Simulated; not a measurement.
# TiGe2: candidate structures, part 3 of 4

2 trial structures of TiGe2 are relaxed, then compared.

DFT PBE, scalar-relativistic, plane waves, PAW.

### Step 4. Changing settings: basis.precision f64, lower_state_search light, eigensolver.kind davidson

input.yaml

```yaml
crystal:
  lattice:
    - [0.0, 4.4138659495, 4.3306782162]
    - [2.5352690843, 0.0, 4.3306782162]
    - [2.5352690843, 4.4138659495, 0.0]
  atoms:
    - { symbol: Ti, position: [0.0, 0.0, 0.0] }
    - { symbol: Ti, position: [0.25, 0.25, 0.25] }
    - { symbol: Ge, position: [0.6687869082, 0.6687869082, 0.3312130918] }
    - { symbol: Ge, position: [0.3312130918, 0.3312130918, 0.6687869082] }
    - { symbol: Ge, position: [0.5812130918, 0.5812130918, 0.9187869082] }
    - { symbol: Ge, position: [0.9187869082, 0.9187869082, 0.5812130918] }
basis:
  ecutwfc: 420
  precision: f64
kpoints:
  mp_grid: { grid: [10, 10, 10] }
hamiltonian:
  xc: pbe
scf:
  occupations: { method: gaussian, width: 0.1 }
  lower_state_search: light
  eigensolver: { kind: davidson }
output:
  forces: true
  eigenvalues: true
  stress: true
```

Run with:

```console
> dft run input.yaml --threads 1 --pin off --max-ram 2560MiB --backend cpu --events-out ev --progress --plain --runs-dir out
```

Log (excerpt; [...] marks lines left out):

```text
Warning: RAYON_NUM_THREADS=1 ignored (pool sized by the plan → 1); use --threads N
[...]
Pseudopotentials: kind: paw
Pseudopotential: Ti, paw, valence charge 12, recommended cutoff 420 eV (normal), Ti.paw
Pseudopotential: Ge, paw, valence charge 14, recommended cutoff 420 eV (normal), Ge.paw
Functional definition: PBE
[...]
Crystal: 6 atoms, lattice volume = 96.924 Å³
[...]
  atom   3  Ge     0.00000000     0.00000000    -0.00253743
  atom   4  Ge     0.00000000     0.00000000     0.00253743
  atom   5  Ge     0.00000000     0.00000000     0.00253743
  atom   6  Ge     0.00000000     0.00000000    -0.00253743
[...]
--- Stress (GPa, compression-positive) ---
       -0.015382       0.000000       0.000000
        0.000000       0.015258       0.000000
        0.000000       0.000000      -0.006520
  P = ⅓ Tr σ = -0.0022 GPa (-0.022 kbar)
--- Band table (eV; the first three rows and the last of 171) ---
[...]
```

It took 86 s on 1 thread of Intel Xeon Platinum 8259CL at 2.50GHz (Skylake/Cascade Lake), shared host; peak memory 0.73 GiB.

| run | ending | energy change | pressure (GPa) | gap (eV) | force (eV/Å) | cycles | time |
| --- | --- | --- | --- | --- | --- | --- | --- |
| step 3 | converged | 0 | 0.0 | 0.00 | 0.00 | - | 5.3 min |
| variant | converged | 0.0 meV/atom | 0.0 | 0.00 | 0.00 | 8 | 86 s |

The changed input (arithmetic precision, search for lower states and solver) leaves the energy the same to the digits printed.

### Step 5. Candidate B: fluorite type (Fm-3m, No. 225)

Symmetry: Fm-3m, No. 225, cubic system. The conventional cell has a = 5.746 Å, b = 5.746 Å, c = 5.746 Å, α = 90.00°, β = 90.00°, γ = 90.00°. Around Ti (site symmetry m-3m) lie 8 Ge at 2.49 Å. Ge (site symmetry -43m) is surrounded by 4 Ti at 2.49 Å.

```xyz
3
Lattice="0.0000 2.8732 2.8732 2.8732 0.0000 2.8732 2.8732 2.8732 0.0000" Properties=species:S:1:pos:R:3 pbc="T T T"
Ti    0.0000    0.0000    0.0000
Ge    1.4366    1.4366    1.4366
Ge    4.3098    4.3098    4.3098
```

### Step 6. Quick check of gap, pressure and forces (candidate B)

input.yaml

```yaml
crystal:
  lattice:
    - [0.0, 2.8731757904, 2.8731757904]
    - [2.8731757904, 0.0, 2.8731757904]
    - [2.8731757904, 2.8731757904, 0.0]
  atoms:
    - { symbol: Ti, position: [0.0, 0.0, 0.0] }
    - { symbol: Ge, position: [0.25, 0.25, 0.25] }
    - { symbol: Ge, position: [0.75, 0.75, 0.75] }
basis:
  ecutwfc: 420
kpoints:
  mp_grid: { grid: [6, 6, 6] }
hamiltonian:
  xc: pbe
scf:
  occupations: { method: gaussian, width: 0.1 }
  lower_state_search: "off"
output:
  forces: true
  stress: true
  eigenvalues: true
```

Run with:

```console
> dft run input.yaml --threads 1 --pin off --max-ram 2560MiB --backend cpu --events-out ev --progress --plain --runs-dir out
```

Log (excerpt; [...] marks lines left out):

```text
[...]
SCF converged after 6 iterations
Free energy (F): -11088.594935 eV
[...]
E sigma→0 (E₀):  -11088.583149 eV
Entropy (-TS):   -0.023572 eV (-7.857 meV/atom)
Fermi energy:    14.144267 eV
[...]
--- Forces (eV/Å), atoms counted from 1 ---
  atom   1  Ti    -0.00000000     0.00000000    -0.00000000
  atom   2  Ge     0.00000000     0.00000000     0.00000000
  atom   3  Ge     0.00000000    -0.00000000    -0.00000000
[...]
--- Stress (GPa, compression-positive) ---
       27.250438       0.000000      -0.000000
       -0.000000      27.250438       0.000000
       -0.000000       0.000000      27.250438
  P = ⅓ Tr σ = 27.2504 GPa (272.504 kbar)
--- Band table (eV; the first three rows and the last of 16) ---
[... band rows left out ...]
[...]
```

It took 1.9 s on 1 thread of Intel Xeon Platinum 8259CL at 2.50GHz (Skylake/Cascade Lake), shared host; peak memory 0.38 GiB.

From the probe: pressure 27.3 GPa, largest force 0.00 eV/Å, gap on this mesh none (metal). With stress or forces this large, a rough relaxation on a coarse mesh goes ahead of the careful one.

### Step 7. Coarse relaxation (candidate B)

Edit input.yaml of step 6 so:

```diff
@@ -22 +22,6 @@
   eigenvalues: true
+relax:
+  adjacent_minimum: "off"
+  f_tol: 0.04
+  max_steps: 70
+  cell: { stress_tol: 0.4 }
```

Run with:

```console
> dft run input.yaml --threads 1 --pin off --max-ram 2560MiB --backend cpu --events-out ev --progress --plain --runs-dir out
```

Log:

```text
Warning: RAYON_NUM_THREADS=1 ignored (pool sized by the plan → 1); use --threads N
Engine: dft, x86_64-unknown-linux-gnu
Pseudopotentials: kind: paw
Pseudopotential: Ti, paw, valence charge 12, recommended cutoff 420 eV (normal), Ti.paw
Pseudopotential: Ge, paw, valence charge 14, recommended cutoff 420 eV (normal), Ge.paw
Functional definition: PBE
  parameter kappa = 0.804
  parameter beta = 0.06672455060314922
  exchange = pbe_x(kappa = kappa, mu = beta*pi^2/3)
  correlation = pbe_c(beta = beta)
Crystal: 3 atoms, lattice volume = 47.437 Å³
Basis set: ecut = 420 eV, 941 PW (Γ), exchange–correlation on 60×60×60 points (8 copies of the dense FFT grid, shifted against one another)
Bands: 24, of which v1, the nominal top of the filled ones, is band 20 counted from 1 (19 counted from 0)
Symmetry: 48 space group operations
Space group: Fm-3m (ITA 225), of the structure as read, at distance tolerance 3.6e-5 Å
k-points: 16 of 216
Non-local potential: Ti, projectors of the file, l = 0: 3, l = 1: 2, l = 2: 3, l = 3: 1
Non-local potential: Ge, projectors of the file, l = 0: 2, l = 1: 2, l = 2: 3, l = 3: 1
PAW form: soft (Blöchl's): semilocal exchange-correlation on the pseudo side does not see the compensation charge
PAW one-centre angular grid: Ti, 590 points (default); XC on 64 Gauss nodes
PAW one-centre angular grid: Ge, 590 points (default); XC on 64 Gauss nodes
Initial density: superposition of atomic densities (neutral atoms: chi_scale 0, normalization atom), corrected by the library's trained network
Initial wavefunctions: pseudopotential atomic-orbital guess
Functional: x = pbe(κ = 0.804, μ = 0.2195149727645171), c = pbe(β = 0.06672455060314922)
SCF iter   1: F=—  HF=-11088.595190 eV  |F-HF|=—  |Δ(HF+E_count)|=         —  Δρ=3.44e-3  dr2=6.58e-3  ethr=1.77e-3  ⟨swp⟩=5.0  Hψ=1621  notcnv=0
preconditioner: auto → LDOS  [metal: Δε(μ)=0.051 eV  Ē_g=21.223 eV  σ=0.100 eV  W_gap=0.28  n_scr=14 (ndim 8)  ℏωp=33.2 eV  f_vac=0.014  D(μ)=4.85/eV (n_scr^D=58)  β→1.0]
SCF iter   2: F=—  HF=-11088.594862 eV  |F-HF|=—  |Δ(HF+E_count)|=   3.28e-4  Δρ=8.30e-4  dr2=3.39e-4  ethr=1.64e-5  ⟨swp⟩=1.2  Hψ=529  notcnv=0
SCF iter   3: F=—  HF=-11088.594946 eV  |F-HF|=—  |Δ(HF+E_count)|=   8.35e-5  Δρ=2.24e-4  dr2=2.62e-5  ethr=8.46e-7  ⟨swp⟩=3.0  Hψ=660  notcnv=0
SCF iter   4: F=—  HF=-11088.594944 eV  |F-HF|=—  |Δ(HF+E_count)|=   1.86e-6  Δρ=1.86e-4  dr2=1.88e-5  ethr=6.54e-8  ⟨swp⟩=2.0  Hψ=634  notcnv=0
SCF iter   5: F=—  HF=-11088.594935 eV  |F-HF|=—  |Δ(HF+E_count)|=   9.06e-6  Δρ=6.12e-5  dr2=2.50e-6  ethr=4.70e-8  ⟨swp⟩=2.0  Hψ=634  notcnv=0
SCF iter   6: F=-11088.594935 eV  HF=-11088.594935 eV  |F-HF|=1.58e-8  |Δ(HF+E_count)|=   2.11e-7  Δρ=1.19e-5  dr2=3.71e-8  ethr=2.50e-10  ⟨swp⟩=3.9  Hψ=1564  notcnv=0
SCF 1 converged in 6 iterations: F = -11088.594935 eV  dr2 = 3.71e-8
relax step   1: F+E_penalty+E_count = -11088.59493475 eV  Δ(F+E_penalty+E_count) = +0.000e0 eV  max|allowed force component| = 3.392e-17 eV/Å  Δτ_max = 0.0000 Å  P = +27.250 GPa  Ω = 47.437 Å³  (6 SCF iters, dr2 threshold 1.00e-7 eV, accepted)
Crystal: 3 atoms, lattice volume = 54.718 Å³
Basis set: ecut = 420 eV, 1067 PW (Γ), exchange–correlation on 60×60×60 points (8 copies of the dense FFT grid, shifted against one another)
Initial density: handed on by an earlier stage of this run
Initial wavefunctions: those handed on with the density
iter 1 solved again at ethr=1.27e-3 eV; its pass at ethr=3.10e-3 eV (dr2=5.07e-1 eV) is discarded
SCF iter   1: F=—  HF=-11089.381244 eV  |F-HF|=—  |Δ(HF+E_count)|=         —  Δρ=2.22e-2  dr2=5.06e-1  ethr=1.27e-3  ⟨swp⟩=1.0  Hψ=1922  notcnv=0
preconditioner: auto → LDOS  [metal: Δε(μ)=0.016 eV  Ē_g=18.567 eV  σ=0.100 eV  W_gap=0.09  n_scr=14 (ndim 8)  ℏωp=28.4 eV  f_vac=0.038  D(μ)=5.27/eV (n_scr^D=64)  β→1.0]
SCF iter   2: F=—  HF=-11089.323066 eV  |F-HF|=—  |Δ(HF+E_count)|=   5.82e-2  Δρ=9.55e-3  dr2=7.94e-2  ethr=1.26e-3  ⟨swp⟩=2.0  Hψ=487  notcnv=0
SCF iter   3: F=—  HF=-11089.323126 eV  |F-HF|=—  |Δ(HF+E_count)|=   6.02e-5  Δρ=5.31e-3  dr2=2.34e-2  ethr=1.98e-4  ⟨swp⟩=2.0  Hψ=635  notcnv=0
SCF iter   4: F=—  HF=-11089.317118 eV  |F-HF|=—  |Δ(HF+E_count)|=   6.01e-3  Δρ=1.78e-3  dr2=1.69e-3  ethr=5.85e-5  ⟨swp⟩=2.0  Hψ=651  notcnv=0
SCF iter   5: F=—  HF=-11089.316802 eV  |F-HF|=—  |Δ(HF+E_count)|=   3.16e-4  Δρ=3.21e-4  dr2=8.11e-5  ethr=4.22e-6  ⟨swp⟩=2.0  Hψ=648  notcnv=0
SCF iter   6: F=—  HF=-11089.316822 eV  |F-HF|=—  |Δ(HF+E_count)|=   1.99e-5  Δρ=1.68e-4  dr2=1.87e-5  ethr=2.03e-7  ⟨swp⟩=2.0  Hψ=492  notcnv=0
SCF iter   7: F=-11089.316820 eV  HF=-11089.316820 eV  |F-HF|=9.92e-8  |Δ(HF+E_count)|=   2.08e-6  Δρ=1.88e-5  dr2=1.39e-7  ethr=7.50e-10  ⟨swp⟩=4.8  Hψ=1797  notcnv=0
SCF 2 converged in 7 iterations: F = -11089.316820 eV  dr2 = 1.39e-7
relax step   2: F+E_penalty+E_count = -11089.31682011 eV  Δ(F+E_penalty+E_count) = -7.219e-1 eV  max|allowed force component| = 9.637e-17 eV/Å  Δτ_max = 0.0000 Å  P = +6.786 GPa  Ω = 54.718 Å³  energy of the carried Pulay correction = -1.779e-3 eV  (7 SCF iters, dr2 threshold 3.00e-7 eV, accepted)
Crystal: 3 atoms, lattice volume = 57.647 Å³
Basis set: ecut = 420 eV, 1139 PW (Γ), exchange–correlation on 60×60×60 points (8 copies of the dense FFT grid, shifted against one another)
iter 1 solved again at ethr=1.67e-4 eV; its pass at ethr=3.10e-3 eV (dr2=6.67e-2 eV) is discarded
SCF iter   1: F=—  HF=-11089.398806 eV  |F-HF|=—  |Δ(HF+E_count)|=         —  Δρ=7.76e-3  dr2=6.66e-2  ethr=1.67e-4  ⟨swp⟩=1.0  Hψ=2136  notcnv=0
preconditioner: auto → LDOS  [metal: Δε(μ)=0.021 eV  Ē_g=18.195 eV  σ=0.100 eV  W_gap=0.12  n_scr=14 (ndim 8)  ℏωp=27.7 eV  f_vac=0.031  D(μ)=5.65/eV (n_scr^D=64)  β→1.0]
SCF iter   2: F=—  HF=-11089.391051 eV  |F-HF|=—  |Δ(HF+E_count)|=   7.75e-3  Δρ=3.05e-3  dr2=7.89e-3  ethr=1.66e-4  ⟨swp⟩=1.9  Hψ=418  notcnv=0
SCF iter   3: F=—  HF=-11089.391412 eV  |F-HF|=—  |Δ(HF+E_count)|=   3.62e-4  Δρ=1.60e-3  dr2=2.34e-3  ethr=1.97e-5  ⟨swp⟩=2.1  Hψ=618  notcnv=0
SCF iter   4: F=—  HF=-11089.390895 eV  |F-HF|=—  |Δ(HF+E_count)|=   5.17e-4  Δρ=4.83e-4  dr2=9.11e-5  ethr=5.86e-6  ⟨swp⟩=2.0  Hψ=641  notcnv=0
SCF iter   5: F=—  HF=-11089.390833 eV  |F-HF|=—  |Δ(HF+E_count)|=   6.20e-5  Δρ=8.09e-5  dr2=5.48e-6  ethr=2.28e-7  ⟨swp⟩=2.0  Hψ=646  notcnv=0
SCF iter   6: F=—  HF=-11089.390835 eV  |F-HF|=—  |Δ(HF+E_count)|=   1.54e-6  Δρ=3.29e-5  dr2=8.24e-7  ethr=1.37e-8  ⟨swp⟩=2.0  Hψ=473  notcnv=0
SCF iter   7: F=-11089.390835 eV  HF=-11089.390835 eV  |F-HF|=1.54e-9  |Δ(HF+E_count)|=   5.41e-8  Δρ=4.18e-6  dr2=7.01e-9  ethr=7.50e-10  ⟨swp⟩=5.1  Hψ=1608  notcnv=0
SCF 3 converged in 7 iterations: F = -11089.390835 eV  dr2 = 7.01e-9
relax step   3: F+E_penalty+E_count = -11089.39083453 eV  Δ(F+E_penalty+E_count) = -7.401e-2 eV  max|allowed force component| = 1.049e-16 eV/Å  Δτ_max = 0.0000 Å  P = +1.650 GPa  Ω = 57.647 Å³  energy of the carried Pulay correction = -2.425e-3 eV  (7 SCF iters, dr2 threshold 3.00e-7 eV, accepted)
Crystal: 3 atoms, lattice volume = 58.840 Å³
iter 1 solved again at ethr=3.35e-5 eV; its pass at ethr=3.10e-3 eV (dr2=1.34e-2 eV) is discarded
SCF iter   1: F=—  HF=-11089.397941 eV  |F-HF|=—  |Δ(HF+E_count)|=         —  Δρ=3.40e-3  dr2=1.30e-2  ethr=3.35e-5  ⟨swp⟩=1.3  Hψ=1773  notcnv=0
preconditioner: auto → LDOS  [metal: Δε(μ)=0.019 eV  Ē_g=18.059 eV  σ=0.100 eV  W_gap=0.10  n_scr=14 (ndim 8)  ℏωp=27.4 eV  f_vac=0.031  D(μ)=5.82/eV (n_scr^D=64)  β→1.0]
SCF iter   2: F=—  HF=-11089.396434 eV  |F-HF|=—  |Δ(HF+E_count)|=   1.51e-3  Δρ=1.24e-3  dr2=1.33e-3  ethr=3.25e-5  ⟨swp⟩=1.9  Hψ=418  notcnv=0
SCF iter   3: F=—  HF=-11089.396511 eV  |F-HF|=—  |Δ(HF+E_count)|=   7.69e-5  Δρ=6.17e-4  dr2=3.76e-4  ethr=3.32e-6  ⟨swp⟩=2.1  Hψ=647  notcnv=0
SCF iter   4: F=—  HF=-11089.396463 eV  |F-HF|=—  |Δ(HF+E_count)|=   4.76e-5  Δρ=1.89e-4  dr2=1.12e-5  ethr=9.41e-7  ⟨swp⟩=2.0  Hψ=639  notcnv=0
SCF iter   5: F=—  HF=-11089.396442 eV  |F-HF|=—  |Δ(HF+E_count)|=   2.11e-5  Δρ=3.07e-5  dr2=7.60e-7  ethr=2.81e-8  ⟨swp⟩=2.0  Hψ=645  notcnv=0
SCF iter   6: F=—  HF=-11089.396442 eV  |F-HF|=—  |Δ(HF+E_count)|=   2.18e-7  Δρ=2.01e-5  dr2=3.14e-7  ethr=7.50e-10  ⟨swp⟩=5.1  Hψ=1486  notcnv=0
SCF iter   7: F=-11089.396442 eV  HF=-11089.396442 eV  |F-HF|=5.64e-10  |Δ(HF+E_count)|=   3.47e-8  Δρ=2.08e-6  dr2=2.50e-9  ethr=7.50e-10  ⟨swp⟩=4.9  Hψ=1380  notcnv=0
SCF 4 converged in 7 iterations: F = -11089.396442 eV  dr2 = 2.50e-9
relax step   4: F+E_penalty+E_count = -11089.39644202 eV  Δ(F+E_penalty+E_count) = -5.607e-3 eV  max|allowed force component| = 9.252e-17 eV/Å  Δτ_max = 0.0000 Å  P = -0.050 GPa  Ω = 58.840 Å³  energy of the carried Pulay correction = -2.678e-3 eV  (7 SCF iters, dr2 threshold 3.00e-7 eV, accepted)
Initial wavefunctions: pseudopotential atomic-orbital guess (no wavefunctions were taken with the density)
iter 1 solved again at ethr=8.03e-7 eV; its pass at ethr=3.10e-3 eV (dr2=3.21e-4 eV) is discarded
SCF iter   1: F=—  HF=-11089.348873 eV  |F-HF|=—  |Δ(HF+E_count)|=         —  Δρ=3.81e-3  dr2=3.79e-4  ethr=8.03e-7  ⟨swp⟩=3.1  Hψ=2312  notcnv=0
preconditioner: auto → LDOS  [metal: Δε(μ)=0.018 eV  Ē_g=18.011 eV  σ=0.100 eV  W_gap=0.10  n_scr=14 (ndim 8)  ℏωp=27.4 eV  f_vac=0.031  D(μ)=6.06/eV (n_scr^D=64)  β→1.0]
SCF iter   2: F=—  HF=-11089.406544 eV  |F-HF|=—  |Δ(HF+E_count)|=   5.77e-2  Δρ=5.50e-4  dr2=2.55e-4  ethr=8.03e-7  ⟨swp⟩=2.7  Hψ=662  notcnv=0
SCF iter   3: F=—  HF=-11089.406339 eV  |F-HF|=—  |Δ(HF+E_count)|=   2.05e-4  Δρ=3.20e-4  dr2=7.86e-5  ethr=6.38e-7  ⟨swp⟩=2.1  Hψ=629  notcnv=0
SCF iter   4: F=—  HF=-11089.406453 eV  |F-HF|=—  |Δ(HF+E_count)|=   1.14e-4  Δρ=1.67e-4  dr2=2.30e-5  ethr=1.96e-7  ⟨swp⟩=2.0  Hψ=560  notcnv=0
SCF iter   5: F=—  HF=-11089.406485 eV  |F-HF|=—  |Δ(HF+E_count)|=   3.17e-5  Δρ=4.77e-5  dr2=1.89e-6  ethr=5.74e-8  ⟨swp⟩=2.0  Hψ=634  notcnv=0
SCF iter   6: F=—  HF=-11089.406483 eV  |F-HF|=—  |Δ(HF+E_count)|=   1.73e-6  Δρ=1.63e-5  dr2=2.43e-7  ethr=4.73e-9  ⟨swp⟩=1.9  Hψ=418  notcnv=0
SCF iter   7: F=—  HF=-11089.406483 eV  |F-HF|=—  |Δ(HF+E_count)|=   3.58e-8  Δρ=7.00e-6  dr2=3.94e-8  ethr=6.07e-10  ⟨swp⟩=1.9  Hψ=431  notcnv=0
SCF iter   8: F=-11089.406483 eV  HF=-11089.406483 eV  |F-HF|=1.49e-10  |Δ(HF+E_count)|=   3.94e-9  Δρ=5.06e-7  dr2=1.45e-10  ethr=4.80e-12  ⟨swp⟩=3.6  Hψ=1505  notcnv=0
SCF 5 converged in 8 iterations: F = -11089.406483 eV  dr2 = 1.45e-10
relax step   5: F+E_penalty+E_count = -11089.40648289 eV  Δ(F+E_penalty+E_count) = -1.004e-2 eV  max|allowed force component| = 8.635e-17 eV/Å  Δτ_max = 0.0000 Å  P = +0.353 GPa  Ω = 58.840 Å³  stress off target by 3.53e-1 GPa  SCF on the basis re-selected at this cell (its energy is not comparable with the rows above)  (8 SCF iters)
basis re-selected at this cell: Δ(F+E_penalty+E_count) = -1.004e-2 eV, ΔP = +0.403 GPa vs the last step (what re-selecting the basis moved, of the pressure what is left beyond the Pulay correction that the steps carried, after the strain that the cell walked since its last selection, with what the two solves' SCF thresholds leave and, on support functions, any second-order correction that the steps lacked; it is no measure of the basis error at this ecutwfc). This SCF's stress stands 3.53e-1 GPa from its target on what of the cell is left free (relax.cell.stress_tol is 4.00e-1 GPa) and its largest allowed force component is 8.64e-17 eV/Å (relax.f_tol is 4.00e-2 eV/Å): within both
SCF converged after 8 iterations
Free energy (F): -11089.406483 eV
Harris-Foulkes:  -11089.406483 eV  (|F-HF|=1.49e-10)
Internal energy: -11089.376118 eV  (E = F + TS)
E sigma→0 (E₀):  -11089.391300 eV
Entropy (-TS):   -0.030365 eV (-10.122 meV/atom)
Fermi energy:    10.700309 eV
--- Per-component energies (eV) ---
  E_band       = -424.812006
  E_kinetic    = 495.026790
  E_local      = -5484.043541  (includes V_loc(G=0)·N_el)
  E_nonlocal   = 843.525281
  E_hartree    = 2382.271818
  E_xc         = -248.605624
  E_vxc        = -251.123387  (∫ρ·V_xc dr)
  E_paw        = -5085.260626  (= ΣΔE_a)
  E_vpaw       = -792.740977  (= ΣTr[D̂ρ^β])
  E_aug_tail   = 0.000661  (compensation charges beyond the density's cutoff)
  E_ewald      = -3992.290877
  E_smearing   = -0.030365  (= −TS)
  E_closure    = -0.000000  (closes the sum)
  Σ components = -11089.406483   (vs F -11089.406483, Δ=0.00e0)
--- Forces (eV/Å), atoms counted from 1 ---
  atom   1  Ti     0.00000000    -0.00000000    -0.00000000
  atom   2  Ge    -0.00000000     0.00000000     0.00000000
  atom   3  Ge     0.00000000    -0.00000000    -0.00000000
  max |Σ_I F_I| component: 2.78e-17 eV/Å
--- Stress (GPa, compression-positive) ---
        0.352654      -0.000000      -0.000000
       -0.000000       0.352654      -0.000000
       -0.000000      -0.000000       0.352654
  P = ⅓ Tr σ = 0.3527 GPa (3.527 kbar)
--- Band table (eV; the first three rows and the last of 16) ---
  k-point 0: bands = ["-46.4252", "-22.7263", "-22.7263", "-22.7263", "-13.7014", "-13.7014", "-13.6738", "-13.6738", "-13.6738", "-13.6379", "-13.6379", "-13.6379", "-13.5904", "-13.5904", "-0.6818", "6.4754", "7.7465", "7.7465", "7.7465", "11.0444", "11.0444", "14.1769", "14.1769", "14.1769"]
  k-point 1: bands = ["-46.4251", "-22.7290", "-22.7266", "-22.7266", "-13.6939", "-13.6939", "-13.6743", "-13.6716", "-13.6716", "-13.6403", "-13.6403", "-13.6393", "-13.5979", "-13.5979", "-0.3731", "5.0884", "7.9138", "7.9138", "9.2579", "10.7632", "10.7632", "12.4301", "13.4334", "13.4334"]
  k-point 2: bands = ["-46.4248", "-22.7343", "-22.7273", "-22.7273", "-13.6735", "-13.6735", "-13.6707", "-13.6655", "-13.6655", "-13.6466", "-13.6466", "-13.6464", "-13.6183", "-13.6183", "0.5028", "3.4126", "8.2893", "8.2893", "10.4513", "10.4535", "10.4535", "10.9336", "12.1274", "12.1274"]
  k-point 15: bands = ["-46.4245", "-22.7355", "-22.7316", "-22.7296", "-13.6851", "-13.6785", "-13.6689", "-13.6618", "-13.6571", "-13.6549", "-13.6526", "-13.6408", "-13.6247", "-13.6049", "2.1169", "2.8556", "5.8887", "7.0326", "8.9545", "10.3025", "10.6920", "11.4165", "11.8786", "13.6202"]
--- Relaxed structure (4 steps of the walk, 4 accepted, 1 SCFs on fresh bases) ---
  F+E_penalty+E_count = -11089.40648289 eV   max|allowed force component| = 8.635e-17 eV/Å   (the final SCF, on the basis selected at the relaxed cell)
  cell:  # Å, volume = 58.8401 Å³
    - [6.8787523342968745e-34, 3.0870799131341, 3.0870799131341]
    - [3.0870799131341, -2.369348004285232e-33, 3.0870799131341]
    - [3.0870799131341, 3.0870799131341, -3.0572232197373556e-34]
  atoms:
    - { symbol: Ti, position: [1.1032251179090004e-33, -6.8148589561973705e-34, -7.820329949734687e-34] }
    - { symbol: Ge, position: [0.25, 0.25, 0.25] }
    - { symbol: Ge, position: [0.75, 0.75, 0.75] }
```

Wall time 11 s (1 thread of Intel Xeon Platinum 8259CL at 2.50GHz (Skylake/Cascade Lake), shared host); peak memory 0.4 GiB.

Relaxation path:

| step | energy from step 1 (eV/cell) | largest force component (eV/Å) | pressure (GPa) | volume (Å³) |
| --- | --- | --- | --- | --- |
| 1 | 0.0000 | 0.0000 | 27.25 | 47.44 |
| 2 | -0.7219 | 0.0000 | 6.79 | 54.72 |
| 3 | -0.7959 | 0.0000 | 1.65 | 57.65 |
| 4 | -0.8015 | 0.0000 | -0.05 | 58.84 |
| 5 | -0.8115 | 0.0000 | 0.35 | 58.84 |

Step 1 is the start. Step 5 repeats the geometry before it on a plane-wave basis chosen anew for that cell, so its energy need not be comparable with the rows above.

Lengths and angles in the start's conventional setting:

|  | before | after | change |
| --- | --- | --- | --- |
| a (Å) | 5.746 | 6.174 | +7.4 % |
| b (Å) | 5.746 | 6.174 | +7.4 % |
| c (Å) | 5.746 | 6.174 | +7.4 % |
| volume (Å³/atom) | 15.81 | 19.61 | +24.0 % |
| shortest distance (Å) | 2.488 | 2.673 | +7.4 % |
| space group (0.01 Å) | Fm-3m | Fm-3m | same |

The run keeps the 48 symmetry operations of the start, so it could not have lowered the symmetry.

[end of part 3 of 4]
